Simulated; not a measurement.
# Ga2SiH+ (triplet): correlated methods under varied settings

Aim: run Ga2SiH+ (triplet) at one geometry under a spread of methods and options, and see what each costs and gives.

The runs use an electronic-structure code, Gaussian basis; the settings change from run to run.

27 further runs of the same task are left out: 2 for a known fault of the program, 13 that didn't finish, 12 set aside as unsound or not needed. Runs told in other sessions of the task aren't counted.

### 1 The system

The geometry is a PBE0/def2-TZVP stationary point (not a proven minimum) of the parent state, kept for this charge and spin. No spin-orbit coupling is included. The filled d shell of Ga may be among the frozen orbitals whatever the setting's name suggests.

4 atoms, charge 1, spin multiplicity 3.

Atoms are counted from 1 here; the program's logs count them from 0.

Bond lengths: Ga1–Si2 2.533 Å, Si2–Ga3 2.533 Å, Si2–H4 1.526 Å. Angles: Ga1–Si2–Ga3 167.3°, Ga1–Si2–H4 96.3°, Ga3–Si2–H4 96.4°.

### 2 MP2 on ROHF/cc-pVDZ

File in.yaml:

```yaml
crystal:
  periodic: [false, false, false]
  atoms:
    - {symbol: Ga, position_ang: [-0.000002, -0.521534, 2.517171]}
    - {symbol: Si, position_ang: [-0.000013, -0.241379, -0.000032]}
    - {symbol: Ga, position_ang: [-0.000002, -0.521533, -2.517195]}
    - {symbol: H, position_ang: [0.000016, 1.284446, 0.000056]}
basis:
  gaussian: {orbitals: cc-pVDZ}
total_charge: 1
magnetization: {spin_polarized: false, initial_magnetization: 2}
correlation: {method: mp2, electrons: outside_noble_gas}
```

Launch:

```sh
dft run in.yaml --threads 1 --pin off --events-out ev --progress --plain --max-ram 2393MiB
```

Output:

```text
Functional definition: HF
  name "HF"
  cite "Fock, Z. Phys. 61, 126 (1930) doi:10.1007/BF01340294"
  parent pbe
  exchange = exact_x
  correlation = 0
876 factors; integrals over basis functions are off by at most 1.3e-3 eV
mean field evaluation 1: about -112536.6452 eV, gradient 1.2e1 eV
mean field evaluation 2: about -112536.6492 eV, gradient 1.2e1 eV
mean field evaluation 4: about -112537.7803 eV, gradient 1.3e0 eV
mean field evaluation 8: about -112537.8044 eV, gradient 1.7e-3 eV
mean field evaluation 16: about -112536.8110 eV, gradient 5.1e0 eV
mean field -112537.80443068 eV, -4135.6880319641 hartree, gradient 3.1e-6 eV, S^2 2.000000; 3 other end points of the search recorded, 0 dependent functions left out
mean field evaluation 32: about -112538.0967 eV, gradient 2.8e-1 eV
33 core orbitals not correlated: weight in the atoms' cores, before any rotation towards them, 0.999 or more for the frozen orbitals, at most 0.001 for the correlated occupied ones
reference -112537.80443068 eV, -4135.6880319641 hartree; 6, 4 occupied and 38, 40 virtual orbitals, 876 factors
second order -4.20626072 eV of doubles, -0.11390507 eV of singles
Total energy: -112542.12459648 eV, -4135.8467951286 hartree
```

Wall time 8 s (1 thread of Intel Xeon at 2.60GHz, shared host).

### 3 CCSD/6-31G

Edit in.yaml of step 2 so:

```diff
@@ -8,5 +8,6 @@
 basis:
-  gaussian: {orbitals: cc-pVDZ}
+  gaussian: {orbitals: 6-31G}
 total_charge: 1
 magnetization: {spin_polarized: false, initial_magnetization: 2}
-correlation: {method: mp2, electrons: outside_noble_gas}
+hamiltonian: {xc: {name: r2SCAN}, pseudopotentials: {relativity: none}}
+correlation: {method: ccsd, electrons: outside_noble_gas}
```

Same command.

Output (excerpt; [...] marks lines left out):

```text
Functional definition: r2SCAN
  name "r2SCAN"
  cite "Furness, Kaplan, Ning, Perdew & Sun, J. Phys. Chem. Lett. 11, 8208 (2020) doi:10.1021/acs.jpclett.0c02405"
  cite "Furness, Kaplan, Ning, Perdew & Sun, J. Phys. Chem. Lett. 11, 9248 (2020) doi:10.1021/acs.jpclett.0c03077"
  parent r2scan
[...]
672 factors; integrals over basis functions are off by at most 2.6e-4 eV
[...]
mean field -112619.99132468 eV, -4138.7083446103 hartree, gradient 2.2e-6 eV, S^2 2.000000; 0 other end points of the search recorded, 0 dependent functions left out
[...]
33 core orbitals not correlated: weight in the atoms' cores, before any rotation towards them, 0.996 or more for the frozen orbitals, at most 0.001 for the correlated occupied ones
reference -112520.32101514 eV, -4135.0455282935 hartree; 6, 4 occupied and 34, 36 virtual orbitals, 672 factors
second order -2.68096163 eV of doubles, -0.35949417 eV of singles
cycle   1  -3.55209611 eV  change   -5.1e-1 eV  update   9.1e-2
[...]
cycle  11  -3.89140364 eV  change   -4.5e-7 eV  update   6.1e-6
Total energy: -112524.21241878 eV, -4135.1885347397 hartree
```

Wall time 11 s (1 thread of Intel Xeon at 2.60GHz, shared host); peak memory 0.28 GiB.

From the report: correlation -3.8914 eV; T1 0.033; largest double amplitude 0.07. The orbitals are Kohn-Sham ones, so correlation energy and T1 don't compare with those on Hartree-Fock orbitals.

### 4 CCSD(T) on ROHF/cc-pVDZ

Edit in.yaml of step 3 so:

```diff
@@ -8,6 +8,7 @@
 basis:
-  gaussian: {orbitals: 6-31G}
+  gaussian: {orbitals: cc-pVDZ}
 total_charge: 1
 magnetization: {spin_polarized: false, initial_magnetization: 2}
-hamiltonian: {xc: {name: r2SCAN}, pseudopotentials: {relativity: none}}
-correlation: {method: ccsd, electrons: outside_noble_gas}
+correlation: {method: ccsd_t, electrons: outside_noble_gas}
+scf: {lower_state_search: full}
+output: {forces: true}
```

The command is unchanged.

Output (excerpt; [...] marks lines left out):

```text
Functional definition: HF
  name "HF"
  cite "Fock, Z. Phys. 61, 126 (1930) doi:10.1007/BF01340294"
  parent pbe
[...]
876 factors; integrals over basis functions are off by at most 1.3e-3 eV
[...]
mean field -112537.80443068 eV, -4135.6880319641 hartree, gradient 3.1e-6 eV, S^2 2.000000; 17 other end points of the search recorded, 0 dependent functions left out
[...]
determinant -112537.80443068 eV, -4135.6880319641 hartree, with singles and doubles -112543.22140490 eV, -4135.8871020946 hartree
determinant -112535.61334759 eV, -4135.6075111456 hartree, with singles and doubles -112541.21069484 eV, -4135.8132098631 hartree
determinant -112535.29600840 eV, -4135.5958491455 hartree, with singles and doubles -112540.90982866 eV, -4135.8021532349 hartree
determinant -112535.16699614 eV, -4135.5911080322 hartree, with singles and doubles -112540.77359400 eV, -4135.7971467032 hartree
[...]
33 core orbitals not correlated: weight in the atoms' cores, before any rotation towards them, 0.999 or more for the frozen orbitals, at most 0.001 for the correlated occupied ones
reference -112537.80443068 eV, -4135.6880319641 hartree; 6, 4 occupied and 38, 40 virtual orbitals, 876 factors
second order -4.20626072 eV of doubles, -0.11390507 eV of singles
cycle   1  -5.41653307 eV  change    4.4e-4 eV  update   1.3e-3
[...]
cycle  11  -5.41657821 eV  change   -3.1e-7 eV  update   1.8e-7
perturbative correction -0.21162632 eV, -0.0077771237 hartree
[...]
Total energy: -112543.43263521 eV, -4135.8948646656 hartree
Atom 0 at    -0.000002    -0.521534     2.517171 Å, force     0.000003    -0.068813     0.579035 eV/Å
Atom 1 at    -0.000013    -0.241379    -0.000032 Å, force    -0.000006     0.110428     0.000276 eV/Å
Atom 2 at    -0.000002    -0.521533    -2.517195 Å, force     0.000003    -0.068804    -0.579255 eV/Å
Atom 3 at     0.000016     1.284446     0.000056 Å, force     0.000000     0.027189    -0.000056 eV/Å
Dipole moment:     0.000001    -0.131796     0.000038 e Å
```

Run time: 32 s. Hardware: 1 thread of Intel Xeon at 2.60GHz, shared host; peak memory 0.28 GiB.

From the report: correlation -5.6282 eV; T1 0.030; largest double amplitude 0.07.

### 5 CCSD(T) on UHF/cc-pVDZ

Edit in.yaml of step 4 so:

```diff
@@ -10,5 +10,5 @@
 total_charge: 1
-magnetization: {spin_polarized: false, initial_magnetization: 2}
+magnetization: {spin_polarized: true, initial_magnetization: 2}
 correlation: {method: ccsd_t, electrons: outside_noble_gas}
-scf: {lower_state_search: full}
-output: {forces: true}
+accuracy: high
+scf: {omitted_lower_state_checks: [cluster_reference]}
```

Same command.

Output (excerpt; [...] marks lines left out):

```text
Functional definition: HF
  name "HF"
  cite "Fock, Z. Phys. 61, 126 (1930) doi:10.1007/BF01340294"
  parent pbe
[...]
1590 factors; integrals over basis functions are off by at most 4.4e-9 eV
[...]
mean field -112538.10125192 eV, -4135.6989399434 hartree, gradient 2.1e-8 eV, S^2 2.103625; 3 other end points of the search recorded, 0 dependent functions left out
33 core orbitals not correlated: weight in the atoms' cores, before any rotation towards them, 0.999 or more for the frozen orbitals, at most 0.001 for the correlated occupied ones
reference -112538.10125192 eV, -4135.6989399434 hartree; 6, 4 occupied and 38, 40 virtual orbitals, 1590 factors
second order -3.93281490 eV of doubles, -0.00000000 eV of singles
cycle   1  -4.69904933 eV  change   -7.7e-1 eV  update   9.9e-2
[...]
cycle  27  -5.13133480 eV  change  -5.6e-10 eV  update  6.9e-10
perturbative correction -0.20034778 eV, -0.0073626452 hartree
Total energy: -112543.43293450 eV, -4135.8948756643 hartree
Checks for a lower state left out: cluster_reference
```

Run time: 10 s. Hardware: 1 thread of Intel Xeon at 2.60GHz, shared host; peak memory 0.34 GiB.

From the report: ⟨S²⟩ of the determinant 2.104 (pure triplet: 2.00); correlation -5.3317 eV; T1 0.032; largest double amplitude 0.07.

### 6 BCCD(T) on UHF/cc-pVDZ

Edit in.yaml of step 5 so:

```diff
@@ -11,4 +11,3 @@
 magnetization: {spin_polarized: true, initial_magnetization: 2}
-correlation: {method: ccsd_t, electrons: outside_noble_gas}
+correlation: {method: bccd_t, electrons: outside_noble_gas, diis_vectors: 12}
 accuracy: high
-scf: {omitted_lower_state_checks: [cluster_reference]}
```

Same command.

Output (excerpt; [...] marks lines left out):

```text
Functional definition: HF
  name "HF"
  cite "Fock, Z. Phys. 61, 126 (1930) doi:10.1007/BF01340294"
  parent pbe
[...]
1590 factors; integrals over basis functions are off by at most 4.4e-9 eV
[...]
mean field -112538.10125192 eV, -4135.6989399434 hartree, gradient 2.1e-8 eV, S^2 2.103625; 8 other end points of the search recorded, 0 dependent functions left out
determinant -112538.10125192 eV, -4135.6989399434 hartree, with singles and doubles -112543.23257260 eV, -4135.8875125001 hartree
determinant -112535.91956121 eV, -4135.6187642884 hartree, with singles and doubles -112541.20777863 eV, -4135.8131026943 hartree
determinant -112535.74470613 eV, -4135.6123384830 hartree, with singles and doubles -112540.93715839 eV, -4135.8031575838 hartree
determinant -112535.16452651 eV, -4135.5910172749 hartree, with singles and doubles -112540.42040985 eV, -4135.7841674251 hartree
determinant -112535.11682886 eV, -4135.5892644188 hartree, with singles and doubles -112540.54247014 eV, -4135.7886530581 hartree
determinant -112535.10036423 eV, -4135.5886593546 hartree, with singles and doubles -112540.63004437 eV, -4135.7918713517 hartree
33 core orbitals not correlated: weight in the atoms' cores, before any rotation towards them, 0.999 or more for the frozen orbitals, at most 0.001 for the correlated occupied ones
reference -112538.10125192 eV, -4135.6989399434 hartree; 6, 4 occupied and 38, 40 virtual orbitals, 1590 factors
second order -3.93281490 eV of doubles, -0.00000000 eV of singles
cycle   1  -5.12471112 eV  change    6.6e-3 eV  update   8.9e-3
[...]
cycle  24  -5.11898057 eV  change   2.0e-10 eV  update  5.6e-10
perturbative correction -0.21563936 eV, -0.0079246002 hartree
Total energy: -112543.43587185 eV, -4135.8949836098 hartree
```

Run time: 29 s. Hardware: 1 thread of Intel Xeon at 2.60GHz, shared host; peak memory 0.37 GiB.

From the report: ⟨S²⟩ of the determinant 2.104 (pure triplet: 2.00); correlation -5.3346 eV; largest double amplitude 0.07.

### 7 MRCISD+Q(relaxed)(2,8)/STO-3G

Edit in.yaml of step 6 so:

```diff
@@ -8,6 +8,6 @@
 basis:
-  gaussian: {orbitals: cc-pVDZ}
+  gaussian: {orbitals: STO-3G}
 total_charge: 1
-magnetization: {spin_polarized: true, initial_magnetization: 2}
-correlation: {method: bccd_t, electrons: outside_noble_gas, diis_vectors: 12}
+magnetization: {spin_polarized: false, initial_magnetization: 2}
+correlation: {method: fic_mrcisd_q_relaxed, electrons: valence, active_space: {window: {electrons: 2, orbitals: 8}}}
 accuracy: high
```

Launched as before.

Output (excerpt; [...] marks lines left out):

```text
Functional definition: HF
  name "HF"
  cite "Fock, Z. Phys. 61, 126 (1930) doi:10.1007/BF01340294"
  parent pbe
[...]
629 factors; integrals over basis functions are off by at most 4.6e-9 eV
[...]
mean field -111236.48428156 eV, -4087.8653985502 hartree, gradient 2.3e-8 eV, S^2 2.000000; 16 other end points of the search recorded, 0 dependent functions left out
reference -111236.48428156 eV, -4087.8653985502 hartree; 39, 37 occupied and 7, 9 virtual orbitals, 629 factors
state -111236.48428173 eV, -4087.8653985565 hartree
contracted CI cycle   1: correlation 0.00000000 eV, 0.0000000000 hartree, residual 1.02e1 eV
contracted CI cycle   2: correlation -3.90460652 eV, -0.1434916428 hartree, residual 2.43e0 eV
contracted CI cycle   3: correlation -4.15861435 eV, -0.1528262587 hartree, residual 9.30e-1 eV
contracted CI cycle   4: correlation -4.20056220 eV, -0.1543678136 hartree, residual 4.47e-1 eV
contracted CI cycle   5: correlation -4.20990980 eV, -0.1547113316 hartree, residual 2.56e-1 eV
[...]
contracted CI cycle  46: correlation -4.58190806 eV, -0.1683820157 hartree, residual 1.88e-6 eV
contracted CI cycle  47: correlation -4.58190806 eV, -0.1683820157 hartree, residual 1.28e-6 eV
contracted CI cycle  48: correlation -4.58190806 eV, -0.1683820157 hartree, residual 8.66e-7 eV
contracted CI cycle  49: correlation -4.58190806 eV, -0.1683820157 hartree, residual 5.68e-7 eV
state -111234.71296226 eV, -4087.8003037664 hartree; corrected -111243.33548523 eV, -4088.1171756411 hartree
state -111234.71296226 eV, -4087.8003037664 hartree; corrected -111243.33548523 eV, -4088.1171756411 hartree
the orbitals are reached from a further start. From the first start the search ends at -111236.48428173 eV, -4087.8653985565 hartree
WARN: 6 active orbitals are nearly empty or full. The corrections depend on them more than the energy does, and are more stable in an active space without them
WARN: the results are in doubt because another end's mean lies 1.771 eV lower, and its corrected mean 1.619 eV higher
Total energy: -111243.33548523 eV, -4088.1171756411 hartree
In doubt: another end's mean lies 1.771 eV lower, and its corrected mean 1.619 eV higher
```

Wall time 54 s (1 thread of Intel Xeon at 2.60GHz, shared host); peak memory 0.28 GiB.

From the report: 64 determinants; active occupations 1.00, 1.00, 0.00, 0.00, 0.00, 0.00, 0.00, 0.00. Mind the lines of doubt at the end of the log.

### 8 BCCD/cc-pVDZ

File in.yaml:

```yaml
crystal:
  periodic: [false, false, false]
  atoms:
    - {symbol: Ga, position_ang: [-0.000002, -0.521534, 2.517171]}
    - {symbol: Si, position_ang: [-0.000013, -0.241379, -0.000032]}
    - {symbol: Ga, position_ang: [-0.000002, -0.521533, -2.517195]}
    - {symbol: H, position_ang: [0.000016, 1.284446, 0.000056]}
basis:
  gaussian: {orbitals: cc-pVDZ}
total_charge: 1
magnetization: {spin_polarized: true, initial_magnetization: 2}
hamiltonian: {xc: {name: PBE}}
correlation: {method: bccd, electrons: outside_noble_gas, diis_vectors: 1}
accuracy: high
scf: {lower_state_search: full}
```

The command is unchanged.

Output (excerpt; [...] marks lines left out):

```text
Functional definition: PBE
  name "PBE"
  cite "Perdew, Burke & Ernzerhof, Phys. Rev. Lett. 77, 3865 (1996) doi:10.1103/PhysRevLett.77.3865"
  parent pbe
[...]
1590 factors; integrals over basis functions are off by at most 4.4e-9 eV
[...]
mean field -112620.46415637 eV, -4138.7257208544 hartree, gradient 7.3e-8 eV, S^2 2.006268; 6 other end points of the search recorded, 0 dependent functions left out
33 core orbitals not correlated: weight in the atoms' cores, before any rotation towards them, 0.999 or more for the frozen orbitals, at most 0.001 for the correlated occupied ones
reference -112536.82290243 eV, -4135.6519614660 hartree; 6, 4 occupied and 38, 40 virtual orbitals, 1590 factors
second order -4.42350082 eV of doubles, -0.34422416 eV of singles
cycle   1  -5.36186334 eV  change   -6.0e-1 eV  update   8.6e-2
[...]
cycle  44  -5.67878593 eV  change   2.1e-10 eV  update   1.1e-9
Total energy: -112542.50168835 eV, -4135.8606529995 hartree
```

Run time: 36 s. Hardware: 1 thread of Intel Xeon at 2.60GHz, shared host; peak memory 0.39 GiB.

From the report: ⟨S²⟩ of the determinant 2.006 (pure triplet: 2.00); correlation -5.6788 eV; largest double amplitude 0.07.

### 9 BCCD(T)/cc-pVDZ

Edit in.yaml of step 8 so:

```diff
@@ -10,6 +10,4 @@
 total_charge: 1
-magnetization: {spin_polarized: true, initial_magnetization: 2}
-hamiltonian: {xc: {name: PBE}}
-correlation: {method: bccd, electrons: outside_noble_gas, diis_vectors: 1}
-accuracy: high
-scf: {lower_state_search: full}
+magnetization: {spin_polarized: false, initial_magnetization: 2}
+hamiltonian: {xc: {name: r2SCAN}}
+correlation: {method: bccd_t, electrons: outside_noble_gas}
```

Same command.

Output (excerpt; [...] marks lines left out):

```text
Functional definition: r2SCAN
  name "r2SCAN"
  cite "Furness, Kaplan, Ning, Perdew & Sun, J. Phys. Chem. Lett. 11, 8208 (2020) doi:10.1021/acs.jpclett.0c02405"
  cite "Furness, Kaplan, Ning, Perdew & Sun, J. Phys. Chem. Lett. 11, 9248 (2020) doi:10.1021/acs.jpclett.0c03077"
  parent r2scan
[...]
876 factors; integrals over basis functions are off by at most 1.3e-3 eV
[...]
mean field -112638.37738905 eV, -4139.3840200131 hartree, gradient 9.7e-7 eV, S^2 2.000000; 0 other end points of the search recorded, 0 dependent functions left out
[...]
33 core orbitals not correlated: weight in the atoms' cores, before any rotation towards them, 0.999 or more for the frozen orbitals, at most 0.001 for the correlated occupied ones
reference -112536.90997176 eV, -4135.6551612048 hartree; 6, 4 occupied and 38, 40 virtual orbitals, 876 factors
second order -4.45604092 eV of doubles, -0.37514312 eV of singles
cycle   1  -5.44996424 eV  change   -6.2e-1 eV  update   8.7e-2
[...]
cycle  12  -5.76005557 eV  change    1.4e-6 eV  update   6.3e-6
perturbative correction -0.21569999 eV, -0.0079268285 hartree
Total energy: -112542.88572732 eV, -4135.8747661710 hartree
```

It took 14 s on 1 thread of Intel Xeon at 2.60GHz, shared host; peak memory 0.32 GiB.

From the report: correlation -5.9758 eV; largest double amplitude 0.07.

### 10 CCSD(T)/cc-pVDZ

Edit in.yaml of step 9 so:

```diff
@@ -10,4 +10,5 @@
 total_charge: 1
-magnetization: {spin_polarized: false, initial_magnetization: 2}
-hamiltonian: {xc: {name: r2SCAN}}
-correlation: {method: bccd_t, electrons: outside_noble_gas}
+magnetization: {spin_polarized: true, initial_magnetization: 2}
+hamiltonian: {xc: {name: PBE}}
+correlation: {method: ccsd_t, electrons: outside_noble_gas}
+accuracy: high
```

Same command.

Output (excerpt; [...] marks lines left out):

```text
Functional definition: PBE
  name "PBE"
  cite "Perdew, Burke & Ernzerhof, Phys. Rev. Lett. 77, 3865 (1996) doi:10.1103/PhysRevLett.77.3865"
  parent pbe
[...]
1590 factors; integrals over basis functions are off by at most 4.4e-9 eV
[...]
mean field -112620.46415637 eV, -4138.7257208544 hartree, gradient 7.3e-8 eV, S^2 2.006268; 0 other end points of the search recorded, 0 dependent functions left out
33 core orbitals not correlated: weight in the atoms' cores, before any rotation towards them, 0.999 or more for the frozen orbitals, at most 0.001 for the correlated occupied ones
reference -112536.82290243 eV, -4135.6519614660 hartree; 6, 4 occupied and 38, 40 virtual orbitals, 1590 factors
second order -4.42350082 eV of doubles, -0.34422416 eV of singles
cycle   1  -5.33773245 eV  change   -5.7e-1 eV  update   8.8e-2
[...]
cycle  25  -5.66522171 eV  change   2.1e-10 eV  update  9.3e-10
perturbative correction -0.23324262 eV, -0.0085715083 hartree
Total energy: -112542.72136676 eV, -4135.8687260320 hartree
```

Wall time 13 s (1 thread of Intel Xeon at 2.60GHz, shared host); peak memory 0.33 GiB.

From the report: ⟨S²⟩ of the determinant 2.006 (pure triplet: 2.00); correlation -5.8985 eV; T1 0.031; largest double amplitude 0.07. The orbitals are Kohn-Sham ones, so correlation energy and T1 don't compare with those on Hartree-Fock orbitals.

### 11 All runs side by side

Where basis and cores are those of an earlier UCCSDT(Q)/cc-pVDZ run (-112543.4975 eV), and the records show the same count of frozen orbitals and kind of state, the miss against it is given; a blank cell means that this couldn't be shown. † marks a result that the program doubts.

```csv
level,correlated,functions,energy (eV),from UCCSDT(Q) (meV),time
MP2 on ROHF/cc-pVDZ,outside noble gas,77,-112542.1246,1372.9,8 s
CCSD/6-31G (on r2SCAN orbitals),outside noble gas,73,-112524.2124,,11 s
CCSD(T) on ROHF/cc-pVDZ,outside noble gas,77,-112543.4326,64.9,32 s
CCSD(T) on UHF/cc-pVDZ,outside noble gas,77,-112543.4329,64.6,10 s
BCCD(T) on UHF/cc-pVDZ,outside noble gas,77,-112543.4359,61.7,29 s
"MRCISD+Q(relaxed)(2,8)/STO-3G †",valence,46,-111243.3355,,54 s
BCCD/cc-pVDZ (on PBE orbitals),outside noble gas,77,-112542.5017,995.9,36 s
BCCD(T)/cc-pVDZ (on r2SCAN orbitals),outside noble gas,77,-112542.8857,611.8,14 s
CCSD(T)/cc-pVDZ (on PBE orbitals),outside noble gas,77,-112542.7214,776.2,13 s
```

### 12 Outcome

```
quantity                                  value
    runs                                      9
quickest               MP2 on ROHF/cc-pVDZ, 8 s
 slowest  MRCISD+Q(relaxed)(2,8)/STO-3G †, 54 s
```

**Reading.** MRCISD+Q(relaxed)(2,8)/STO-3G † took 7 times as long as MP2 on ROHF/cc-pVDZ; the jobs differ in more than the method. Among the correlated runs with a miss given, it spans +62 to +1373 meV. Cores frozen from Kohn-Sham orbitals shift the total energy.
